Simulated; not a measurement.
# TaH+ (quartet): PBE0, B3LYP over a scan of the distance Ta1–H2, def2-TZVP

How well do these functionals follow the top wave-function level for TaH+ (quartet) over a scan of the distance Ta1–H2?

Program: an electronic-structure code, Gaussian basis. Level of theory: def2-TZVP, all electrons in the functionals. These are calculated values, not measurements.

Plan: PBE0, B3LYP, at 1.409 Å; 1.536 Å; 1.734 Å; 1.951 Å; 2.131 Å; 2.383 Å; 2.825 Å; 3.228 Å; 3.797 Å; 4.617 Å; 5.830 Å.

34 further runs of the same task are left out: 25 for a known fault of the program, 8 that didn't finish, 1 set aside as unsound or not needed.

### Step 1. What is computed

The geometry derives from a PBE0/def2-TZVP stationary point (not a proven minimum). One bond is set to the value named and the two fragments are kept rigid. No spin-orbit coupling is included. Elements past krypton take def2 core potentials.

2 atoms, charge 1, spin multiplicity 4.

Atoms are counted from 1 here; the program's logs count them from 0.

Bond lengths: Ta1–H2 1.734 Å.

No dispersion term is added. B3LYP takes the VWN-RPA correlation.

The geometry shown and the zero of energy belong to the point 1.734 Å. The yardstick, FCI, and other wave-function levels (R restricted, U unrestricted, valence and pair active spaces) come from earlier runs.

### Step 2. PBE0, 1.409 Å

The input, in.yaml:

```yaml
crystal:
  periodic: [false, false, false]
  atoms:
    - {symbol: Ta, position_ang: [0.000000, 0.000000, 0.000000]}
    - {symbol: H, position_ang: [0.000000, 0.000000, 1.409000]}
basis:
  gaussian: {orbitals: def2-TZVP}
total_charge: 1
magnetization: {spin_polarized: true, initial_magnetization: 3}
hamiltonian: {xc: {name: PBE0}}
output: {orbitals: {seedname: orbitals}}
```

Launch:

```console
dft run in.yaml --threads 1 --pin off --events-out ev --progress --plain --max-ram 2393MiB
```

What it wrote:

```text
Functional definition: PBE0
  name "PBE0"
  cite "Adamo & Barone, J. Chem. Phys. 110, 6158 (1999) doi:10.1063/1.478522"
  cite "Perdew, Burke & Ernzerhof, Phys. Rev. Lett. 77, 3865 (1996) doi:10.1103/PhysRevLett.77.3865"
  parent pbe
  parameter a = 0.25
  parameter kappa = 0.804
  parameter beta = 0.06672455060314922
  exchange = (1 - a)*pbe_x(kappa = kappa, mu = beta*pi^2/3) + a*exact_x
  correlation = pbe_c(beta = beta)
452 factors; their error is unknown
mean field evaluation 1: about -1551.2960 eV, gradient 2.2e1 eV
mean field evaluation 2: about -1552.0125 eV, gradient 1.9e1 eV
mean field evaluation 4: about -1553.7275 eV, gradient 8.3e-1 eV
mean field evaluation 8: about -1553.7312 eV, gradient 1.1e-2 eV
mean field evaluation 16: about -1553.7312 eV, gradient 1.2e-4 eV
mean field evaluation 32: about -1551.2960 eV, gradient 2.2e1 eV
mean field -1554.29509353 eV, -57.1192911483 hartree, gradient 1.1e-5 eV, S^2 3.753962; 6 other end points of the search recorded, 0 dependent functions left out
reference -1554.29512560 eV, -57.1192923269 hartree; 8, 5 occupied and 38, 41 virtual orbitals, 452 factors
Total energy: -1554.29512560 eV, -57.1192923269 hartree
```

Wall time 3.8 s (1 thread of Arm Neoverse V2, shared host).

From the report: ⟨S²⟩ of the determinant 3.754 (pure quartet: 3.75).

The fields below are evaluated on a grid from the run's orbitals.

Frontier orbitals at PBE0/def2-TZVP (alpha spin), with the share of their density that lies nearest to each atom:

```csv
orbital,energy (eV),lies on
HOMO-1,-12.87,Ta1 91 %; H2 9 %
HOMO,-12.80,Ta1 91 %; H2 9 %
LUMO,-9.44,Ta1 87 %; H2 13 %
```

ELF in a plane through or near 2 of the atoms.

Values, 10 rows by 14 columns:
```
0.00 0.00 0.00 0.01 0.03 0.06 0.06 0.04 0.01 0.00 0.00 0.00 0.00 0.00
0.00 0.00 0.02 0.08 0.16 0.26 0.30 0.23 0.08 0.02 0.00 0.00 0.00 0.00
0.00 0.01 0.05 0.11 0.16 0.27 0.33 0.26 0.15 0.12 0.06 0.00 0.00 0.00
0.00 0.02 0.06 0.09 0.14 0.44 0.45 0.22 0.58 0.81 0.76 0.12 0.00 0.00
0.00 0.02 0.09 0.31 0.69 0.67 0.80 0.52 0.98 1.00 0.99 0.58 0.02 0.00
0.00 0.02 0.10 0.47 0.85 0.03 0.57 0.67 0.99 1.00 1.00 0.70 0.03 0.00
0.00 0.02 0.10 0.23 0.49 0.78 0.61 0.23 0.87 0.97 0.96 0.35 0.01 0.00
0.00 0.02 0.18 0.33 0.39 0.34 0.16 0.07 0.22 0.39 0.32 0.02 0.00 0.00
0.00 0.01 0.17 0.39 0.46 0.36 0.20 0.09 0.05 0.05 0.02 0.00 0.00 0.00
0.00 0.00 0.02 0.12 0.23 0.21 0.12 0.05 0.01 0.00 0.00 0.00 0.00 0.00
```
The map spans 6.6 Å across and 5.2 Å up, centred on the molecule. Atoms in the plane (x, y in Å): Ta1 (-0.7, 0.0), H2 (0.7, 0.0).

log10 of the density (e/Å³) in the same plane.

Ten even steps from '0' (-4.0) to '9' (0.7):
```
0000112222333222211000000000
0001223333443333222110000000
0112233444444444332221000000
0122334455555554443322100000
1123344555666555444332110000
1223445566777666555443210000
1233455677888776665543221000
1234556789999887776554321000
2334567899999988887664332000
2334567899779999988665432100
2334567899769999998665432100
2334567899999988887664332000
1234556789999887776554321000
1234456678887776665543221000
1223445666776665554443210000
1223445556665555444332110000
0123344555555554443322100000
0112334444444443332211000000
0011223333443333221110000000
0001112223332222111000000000
```
The map spans 6.6 Å across and 5.2 Å up, centred on the molecule. Atoms in the plane (x, y in Å): Ta1 (-0.7, 0.0), H2 (0.7, 0.0).

On the surface of density 0.002 e/bohr³ the electrostatic potential runs from 4.75 to 9.37 V.

The spin density lies nearest to Ta1 91 %; H2 9 %.

### Step 3. PBE0, 1.536 Å

The input, in.yaml:

```yaml
crystal:
  periodic: [false, false, false]
  atoms:
    - {symbol: Ta, position_ang: [0.000000, 0.000000, 0.000000]}
    - {symbol: H, position_ang: [0.000000, 0.000000, 1.536000]}
basis:
  gaussian: {orbitals: def2-TZVP}
total_charge: 1
magnetization: {spin_polarized: true, initial_magnetization: 3}
hamiltonian: {xc: {name: PBE0}}
output: {forces: true, orbitals: {seedname: orbitals}}
```

Same command.

What it wrote, shortened:

```text
Functional definition: PBE0
  name "PBE0"
  cite "Adamo & Barone, J. Chem. Phys. 110, 6158 (1999) doi:10.1063/1.478522"
  cite "Perdew, Burke & Ernzerhof, Phys. Rev. Lett. 77, 3865 (1996) doi:10.1103/PhysRevLett.77.3865"
  parent pbe
[...]
425 factors; integrals over basis functions are off by at most 7.1e-4 eV
[...]
mean field -1555.08925837 eV, -57.1484761676 hartree, gradient 1.5e-6 eV, S^2 3.755377; 10 other end points of the search recorded, 0 dependent functions left out
[...]
reference -1555.08928913 eV, -57.1484772981 hartree; 8, 5 occupied and 38, 41 virtual orbitals, 425 factors
Total energy: -1555.08928913 eV, -57.1484772981 hartree
Atom 0 at     0.000000     0.000000     0.000000 Å, force     0.000000    -0.000000    -4.102218 eV/Å
Atom 1 at     0.000000     0.000000     1.536000 Å, force    -0.000000     0.000000     4.102218 eV/Å
Dipole moment:     0.000001    -0.000000    -0.370253 e Å
```

Run time: 5.5 s. Hardware: 1 thread of Arm Neoverse V2, shared host.

From the report: ⟨S²⟩ of the determinant 3.755 (pure quartet: 3.75).

### Step 4. PBE0, 1.734 Å

The input, in.yaml:

```yaml
crystal:
  periodic: [false, false, false]
  atoms:
    - {symbol: Ta, position_ang: [0.000000, 0.000000, 0.000000]}
    - {symbol: H, position_ang: [0.000000, 0.000000, 1.734000]}
basis:
  gaussian: {orbitals: def2-TZVP}
total_charge: 1
magnetization: {spin_polarized: true, initial_magnetization: 3}
hamiltonian: {xc: {name: PBE0}}
output: {orbitals: {seedname: orbitals}}
```

Same command.

What it wrote, shortened:

```text
Functional definition: PBE0
  name "PBE0"
  cite "Adamo & Barone, J. Chem. Phys. 110, 6158 (1999) doi:10.1063/1.478522"
  cite "Perdew, Burke & Ernzerhof, Phys. Rev. Lett. 77, 3865 (1996) doi:10.1103/PhysRevLett.77.3865"
  parent pbe
[...]
452 factors; their error is unknown
[...]
mean field -1555.44697333 eV, -57.1616219499 hartree, gradient 1.2e-5 eV, S^2 3.759238; 7 other end points of the search recorded, 0 dependent functions left out
reference -1555.44700239 eV, -57.1616230179 hartree; 8, 5 occupied and 38, 41 virtual orbitals, 452 factors
Total energy: -1555.44700239 eV, -57.1616230179 hartree
```

Wall time 4.7 s (1 thread of Arm Neoverse V2, shared host).

From the report: ⟨S²⟩ of the determinant 3.759 (pure quartet: 3.75).

### Step 5. PBE0, 1.951 Å

Changes to in.yaml since step 4:

```diff
@@ -4,3 +4,3 @@
     - {symbol: Ta, position_ang: [0.000000, 0.000000, 0.000000]}
-    - {symbol: H, position_ang: [0.000000, 0.000000, 1.734000]}
+    - {symbol: H, position_ang: [0.000000, 0.000000, 1.951000]}
 basis:
```

Same command.

What it wrote, shortened:

```text
Functional definition: PBE0
  name "PBE0"
  cite "Adamo & Barone, J. Chem. Phys. 110, 6158 (1999) doi:10.1063/1.478522"
  cite "Perdew, Burke & Ernzerhof, Phys. Rev. Lett. 77, 3865 (1996) doi:10.1103/PhysRevLett.77.3865"
  parent pbe
[...]
452 factors; their error is unknown
[...]
mean field -1555.19305571 eV, -57.1522906496 hartree, gradient 7.8e-6 eV, S^2 3.769836; 7 other end points of the search recorded, 0 dependent functions left out
reference -1555.19308408 eV, -57.1522916922 hartree; 8, 5 occupied and 38, 41 virtual orbitals, 452 factors
Total energy: -1555.19308408 eV, -57.1522916922 hartree
```

Run time: 4.8 s. Hardware: 1 thread of Arm Neoverse V2, shared host.

From the report: ⟨S²⟩ of the determinant 3.770 (pure quartet: 3.75).

From 1.734 Å: +0.254 eV.

### Step 6. PBE0, 2.131 Å

The input, in.yaml:

```yaml
crystal:
  periodic: [false, false, false]
  atoms:
    - {symbol: Ta, position_ang: [0.000000, 0.000000, 0.000000]}
    - {symbol: H, position_ang: [0.000000, 0.000000, 2.131000]}
basis:
  gaussian: {orbitals: def2-TZVP}
total_charge: 1
magnetization: {spin_polarized: true, initial_magnetization: 3}
hamiltonian: {xc: {name: PBE0}}
output: {forces: true, orbitals: {seedname: orbitals}}
```

The command is unchanged.

What it wrote, shortened:

```text
Functional definition: PBE0
  name "PBE0"
  cite "Adamo & Barone, J. Chem. Phys. 110, 6158 (1999) doi:10.1063/1.478522"
  cite "Perdew, Burke & Ernzerhof, Phys. Rev. Lett. 77, 3865 (1996) doi:10.1103/PhysRevLett.77.3865"
  parent pbe
[...]
423 factors; integrals over basis functions are off by at most 1.5e-3 eV
[...]
mean field -1554.75999213 eV, -57.1363758564 hartree, gradient 1.1e-5 eV, S^2 3.796199; 9 other end points of the search recorded, 0 dependent functions left out
[...]
reference -1554.76002052 eV, -57.1363768999 hartree; 8, 5 occupied and 38, 41 virtual orbitals, 423 factors
Total energy: -1554.76002052 eV, -57.1363768999 hartree
Atom 0 at     0.000000     0.000000     0.000000 Å, force    -0.000001    -0.000001     2.656274 eV/Å
Atom 1 at     0.000000     0.000000     2.131000 Å, force     0.000001     0.000001    -2.656274 eV/Å
Dipole moment:    -0.000002     0.000000    -0.425995 e Å
```

Run time: 5.5 s. Hardware: 1 thread of Arm Neoverse V2, shared host.

From the report: ⟨S²⟩ of the determinant 3.796 (pure quartet: 3.75).

From 1.734 Å: +0.687 eV.

### Step 7. PBE0, 2.383 Å

Changes to in.yaml since step 6:

```diff
@@ -4,3 +4,3 @@
     - {symbol: Ta, position_ang: [0.000000, 0.000000, 0.000000]}
-    - {symbol: H, position_ang: [0.000000, 0.000000, 2.131000]}
+    - {symbol: H, position_ang: [0.000000, 0.000000, 2.383000]}
 basis:
```

The command is unchanged.

What it wrote, shortened:

```text
Functional definition: PBE0
  name "PBE0"
  cite "Adamo & Barone, J. Chem. Phys. 110, 6158 (1999) doi:10.1063/1.478522"
  cite "Perdew, Burke & Ernzerhof, Phys. Rev. Lett. 77, 3865 (1996) doi:10.1103/PhysRevLett.77.3865"
  parent pbe
[...]
423 factors; integrals over basis functions are off by at most 1.1e-3 eV
[...]
mean field -1554.08840351 eV, -57.1116954301 hartree, gradient 4.3e-6 eV, S^2 3.944432; 9 other end points of the search recorded, 0 dependent functions left out
[...]
reference -1554.08843286 eV, -57.1116965088 hartree; 8, 5 occupied and 38, 41 virtual orbitals, 423 factors
Total energy: -1554.08843286 eV, -57.1116965088 hartree
Atom 0 at     0.000000     0.000000     0.000000 Å, force     0.000000     0.000001     2.495696 eV/Å
Atom 1 at     0.000000     0.000000     2.383000 Å, force    -0.000000    -0.000001    -2.495696 eV/Å
Dipole moment:    -0.000001     0.000000    -0.345370 e Å
```

It took 6 s on 1 thread of Arm Neoverse V2, shared host.

From the report: ⟨S²⟩ of the determinant 3.944 (pure quartet: 3.75).

From 1.734 Å: +1.359 eV.

Orbitals, density, ELF and potential are computed afterwards from the orbital file.

Frontier orbitals at PBE0/def2-TZVP (alpha spin), with the share of their density that lies nearest to each atom:

```csv
orbital,energy (eV),lies on
HOMO-1,-12.98,Ta1 99 %
HOMO,-12.92,Ta1 99 %
LUMO,-9.51,Ta1 97 %
```

ELF in a plane through or near 2 of the atoms.

Ten even steps from ' ' (0.00) to '@' (1.00):
```
                                                        
                  ..::::..                              
                ..::----::....                          
                ..::======::....::::--::..              
                ..::======--::::--==++++--::            
                  ::====--::::==**%%@@@@%%**--          
                ..==**++--::--**%%@@@@@@@@@@##::        
              ..==##%%##==::++%%@@@@@@@@@@@@@@==        
    ......::==**##**##%%++==**@@@@@@@@@@@@@@@@**..      
    ..::::==##%%##    %%##++**@@@@@@@@@@@@@@@@##..      
    ..::::==##%%##    %%##++**@@@@@@@@@@@@@@@@##..      
    ....::--++##%%######++--**@@@@@@@@@@@@@@@@**..      
    ......::==++##%%**--....++%%@@@@@@@@@@@@@@==        
      ..::::====****--      --##@@@@@@@@@@@@##::        
      ..::==++++++==::      ..==##@@@@@@%%##::          
      ..--==******==::        ::==****++--::            
      ..::==******==::        ..::====--..              
        ..==++++++==::                                  
          ..------::..                                  
                ..                                      
```
The map spans 7.6 Å across and 5.2 Å up, centred on the molecule. Atoms in the plane (x, y in Å): Ta1 (-1.2, 0.0), H2 (1.2, 0.0).

On the surface of density 0.002 e/bohr³ the electrostatic potential runs from 4.28 to 9.49 V.

The spin density lies nearest to Ta1 89 %; H2 11 % (beta excess).

### Step 8. PBE0, 2.825 Å

The input, in.yaml:

```yaml
crystal:
  periodic: [false, false, false]
  atoms:
    - {symbol: Ta, position_ang: [0.000000, 0.000000, 0.000000]}
    - {symbol: H, position_ang: [0.000000, 0.000000, 2.825000]}
basis:
  gaussian: {orbitals: def2-TZVP}
total_charge: 1
magnetization: {spin_polarized: true, initial_magnetization: 3}
hamiltonian: {xc: {name: PBE0}}
output: {orbitals: {seedname: orbitals}}
```

Launched as before.

What it wrote, shortened:

```text
Functional definition: PBE0
  name "PBE0"
  cite "Adamo & Barone, J. Chem. Phys. 110, 6158 (1999) doi:10.1063/1.478522"
  cite "Perdew, Burke & Ernzerhof, Phys. Rev. Lett. 77, 3865 (1996) doi:10.1103/PhysRevLett.77.3865"
  parent pbe
[...]
452 factors; their error is unknown
[...]
mean field -1553.30118461 eV, -57.0827656691 hartree, gradient 8.3e-6 eV, S^2 4.423839; 11 other end points of the search recorded, 0 dependent functions left out
reference -1553.30121586 eV, -57.0827668175 hartree; 8, 5 occupied and 38, 41 virtual orbitals, 452 factors
Total energy: -1553.30121586 eV, -57.0827668175 hartree
```

Wall time 10 s (1 thread of Arm Neoverse V2, shared host).

From the report: ⟨S²⟩ of the determinant 4.424 (pure quartet: 3.75). The determinant is far from a pure spin state, so its energy mixes those of several spin states (harmless only where they are near-degenerate, as at dissociation).

From 1.734 Å: +2.146 eV.

### Step 9. PBE0, 3.228 Å

The input, in.yaml:

```yaml
crystal:
  periodic: [false, false, false]
  atoms:
    - {symbol: Ta, position_ang: [0.000000, 0.000000, 0.000000]}
    - {symbol: H, position_ang: [0.000000, 0.000000, 3.228000]}
basis:
  gaussian: {orbitals: def2-TZVP}
total_charge: 1
magnetization: {spin_polarized: true, initial_magnetization: 3}
hamiltonian: {xc: {name: PBE0}}
output: {forces: true, orbitals: {seedname: orbitals}}
```

The command is unchanged.

What it wrote, shortened:

```text
Functional definition: PBE0
  name "PBE0"
  cite "Adamo & Barone, J. Chem. Phys. 110, 6158 (1999) doi:10.1063/1.478522"
  cite "Perdew, Burke & Ernzerhof, Phys. Rev. Lett. 77, 3865 (1996) doi:10.1103/PhysRevLett.77.3865"
  parent pbe
[...]
423 factors; integrals over basis functions are off by at most 2.3e-4 eV
[...]
mean field -1553.01552823 eV, -57.0722679907 hartree, gradient 1.5e-8 eV, S^2 4.634245; 20 other end points of the search recorded, 0 dependent functions left out
[...]
reference -1553.01556030 eV, -57.0722691693 hartree; 8, 5 occupied and 38, 41 virtual orbitals, 423 factors
Total energy: -1553.01556030 eV, -57.0722691693 hartree
Atom 0 at     0.000000     0.000000     0.000000 Å, force    -0.000000     0.000000     0.428517 eV/Å
Atom 1 at     0.000000     0.000000     3.228000 Å, force     0.000000    -0.000000    -0.428517 eV/Å
Dipole moment:    -0.000000    -0.000001     0.027386 e Å
```

It took 26 s on 1 thread of Arm Neoverse V2, shared host.

From the report: ⟨S²⟩ of the determinant 4.634 (pure quartet: 3.75). The determinant is far from a pure spin state, so its energy mixes those of several spin states (harmless only where they are near-degenerate, as at dissociation).

From 1.734 Å: +2.431 eV.

The fields below are evaluated on a grid from the run's orbitals.

Frontier orbitals at PBE0/def2-TZVP (alpha spin), with the share of their density that lies nearest to each atom:

```csv
orbital,energy (eV),lies on
HOMO-1,-12.70,Ta1 99 %
HOMO,-12.70,Ta1 98 %
LUMO,-9.26,Ta1 98 %
```

ELF in a plane through or near 2 of the atoms.

Ten even steps from '0' (0.00) to '9' (1.00):
```
0000000000000000000000000000
0000000012221000000000000000
0000000124442100000000000000
0000000134553200002221000000
0000000124553200024553100000
0000000024543210158998500000
0011000146533211389999920000
0233211478643311699999960000
1344446767754422899999982000
1355568701875422899999992000
1355568601875522899999992000
1344447877753422899999982000
0233335786311211699999960000
0122334653000111489999920000
0012345541000000268998500000
0001355542000000024653100000
0001245542000000012321000000
0000144432000000000000000000
0000023321000000000000000000
0000000000000000000000000000
```
The map spans 8.4 Å across and 5.2 Å up, centred on the molecule. Atoms in the plane (x, y in Å): Ta1 (-1.6, 0.0), H2 (1.6, 0.0).

On the surface of density 0.002 e/bohr³ the electrostatic potential runs from 3.97 to 8.36 V.

The spin density lies nearest to Ta1 80 %; H2 20 % (beta excess).

### Step 10. PBE0, 3.797 Å

The input, in.yaml:

```yaml
crystal:
  periodic: [false, false, false]
  atoms:
    - {symbol: Ta, position_ang: [0.000000, 0.000000, 0.000000]}
    - {symbol: H, position_ang: [0.000000, 0.000000, 3.797000]}
basis:
  gaussian: {orbitals: def2-TZVP}
total_charge: 1
magnetization: {spin_polarized: true, initial_magnetization: 3}
hamiltonian: {xc: {name: PBE0}}
output: {orbitals: {seedname: orbitals}}
```

The command is unchanged.

What it wrote, shortened:

```text
Functional definition: PBE0
  name "PBE0"
  cite "Adamo & Barone, J. Chem. Phys. 110, 6158 (1999) doi:10.1063/1.478522"
  cite "Perdew, Burke & Ernzerhof, Phys. Rev. Lett. 77, 3865 (1996) doi:10.1103/PhysRevLett.77.3865"
  parent pbe
[...]
452 factors; their error is unknown
[...]
mean field -1552.87514085 eV, -57.0671088495 hartree, gradient 1.8e-6 eV, S^2 4.722491; 18 other end points of the search recorded, 0 dependent functions left out
reference -1552.87517364 eV, -57.0671100546 hartree; 8, 5 occupied and 38, 41 virtual orbitals, 452 factors
Total energy: -1552.87517364 eV, -57.0671100546 hartree
```

It took 35 s on 1 thread of Arm Neoverse V2, shared host.

From the report: ⟨S²⟩ of the determinant 4.722 (pure quartet: 3.75). The determinant is far from a pure spin state, so its energy mixes those of several spin states (harmless only where they are near-degenerate, as at dissociation).

From 1.734 Å: +2.572 eV.

### Step 11. PBE0, 4.617 Å

The input, in.yaml:

```yaml
crystal:
  periodic: [false, false, false]
  atoms:
    - {symbol: Ta, position_ang: [0.000000, 0.000000, 0.000000]}
    - {symbol: H, position_ang: [0.000000, 0.000000, 4.617000]}
basis:
  gaussian: {orbitals: def2-TZVP}
total_charge: 1
magnetization: {spin_polarized: true, initial_magnetization: 3}
hamiltonian: {xc: {name: PBE0}}
output: {forces: true, orbitals: {seedname: orbitals}}
```

Launched as before.

What it wrote, shortened:

```text
Functional definition: PBE0
  name "PBE0"
  cite "Adamo & Barone, J. Chem. Phys. 110, 6158 (1999) doi:10.1063/1.478522"
  cite "Perdew, Burke & Ernzerhof, Phys. Rev. Lett. 77, 3865 (1996) doi:10.1103/PhysRevLett.77.3865"
  parent pbe
[...]
423 factors; integrals over basis functions are off by at most 4.0e-4 eV
[...]
mean field -1552.82551754 eV, -57.0652852268 hartree, gradient 5.4e-11 eV, S^2 4.748704; 14 other end points of the search recorded, 0 dependent functions left out
[...]
reference -1552.82555242 eV, -57.0652865084 hartree; 8, 5 occupied and 38, 41 virtual orbitals, 423 factors
Total energy: -1552.82555242 eV, -57.0652865084 hartree
Atom 0 at     0.000000     0.000000     0.000000 Å, force     0.000000    -0.000000     0.022611 eV/Å
Atom 1 at     0.000000     0.000000     4.617000 Å, force    -0.000000     0.000000    -0.022611 eV/Å
Dipole moment:     0.000000    -0.000000    -0.038878 e Å
```

It took 72 s on 1 thread of Arm Neoverse V2, shared host.

From the report: ⟨S²⟩ of the determinant 4.749 (pure quartet: 3.75). The determinant is far from a pure spin state, so its energy mixes those of several spin states (harmless only where they are near-degenerate, as at dissociation).

From 1.734 Å: +2.621 eV.

### Step 12. PBE0, 5.830 Å

The input, in.yaml:

```yaml
crystal:
  periodic: [false, false, false]
  atoms:
    - {symbol: Ta, position_ang: [0.000000, 0.000000, 0.000000]}
    - {symbol: H, position_ang: [0.000000, 0.000000, 5.830000]}
basis:
  gaussian: {orbitals: def2-TZVP}
total_charge: 1
magnetization: {spin_polarized: true, initial_magnetization: 3}
hamiltonian: {xc: {name: PBE0}}
output: {orbitals: {seedname: orbitals}}
```

Launched as before.

What it wrote, shortened:

```text
Functional definition: PBE0
  name "PBE0"
  cite "Adamo & Barone, J. Chem. Phys. 110, 6158 (1999) doi:10.1063/1.478522"
  cite "Perdew, Burke & Ernzerhof, Phys. Rev. Lett. 77, 3865 (1996) doi:10.1103/PhysRevLett.77.3865"
  parent pbe
[...]
452 factors; their error is unknown
[...]
mean field -1552.81510407 eV, -57.0649025386 hartree, gradient 3.0e-6 eV, S^2 4.751269; 6 other end points of the search recorded, 0 dependent functions left out
reference -1552.81514144 eV, -57.0649039122 hartree; 8, 5 occupied and 38, 41 virtual orbitals, 452 factors
Total energy: -1552.81514144 eV, -57.0649039122 hartree
```

It took 15 s on 1 thread of Arm Neoverse V2, shared host.

From the report: ⟨S²⟩ of the determinant 4.751 (pure quartet: 3.75). The determinant is far from a pure spin state, so its energy mixes those of several spin states (harmless only where they are near-degenerate, as at dissociation).

From 1.734 Å: +2.632 eV.

[end of part 1 of 2]
